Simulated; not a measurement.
MnCo: the effect of functional

The system is MnCo.

```xyz
2
Lattice="2.8912 0.0000 0.0000 0.0000 2.8912 0.0000 0.0000 0.0000 2.8912" Properties=species:S:1:pos:R:3 pbc="T T T"
Co    1.4456    1.4456    1.4456
Mn    0.0000    0.0000    0.0000
```

The cell comes from a database or a generator and needn't be the stable form of this composition.

The cell isn't the ideal one: volume scaled by 1.04.

Alike in all runs:

* Program: an electronic-structure code
* Task: single point
* Potentials or basis: built-in PAW
* k mesh: 9 × 9 × 9
* Occupations: fermi-dirac, width 0.05 eV
* Spin: collinear spin, ferromagnetic start
* Starting moments: [2.0, 4.0] μB

```csv
functional,cutoff,pressure (GPa),moment (μB)
LDA,420 eV (not typed: the program's choice for these potentials),?,?
PBEsol,420 eV (not typed: the program's choice for these potentials),-15.8,4.05
r2SCAN,500 eV (not typed: the program's choice for these potentials),-9.1,4.07
```

Problem. What does the run with functional LDA give?

Solution. Pressure -23.0 GPa; moment 4.04 μB.

Caveats: the PAW data sets come from PBE, with cores solved anew for the run's functional, which leaves a small shift of forces and pressure; the magnetic or orbital state may not be the lowest (some runs).

Wall time of the runs with 2 atoms in the input: LDA single point, 4.3 s; PBEsol single point, 4.5 s; r2SCAN single point, 11 s. They ran on one thread of Intel Xeon at 2.3 GHz. Each time covers all that its run computed. The hosts were shared with other jobs. The program was a development build.
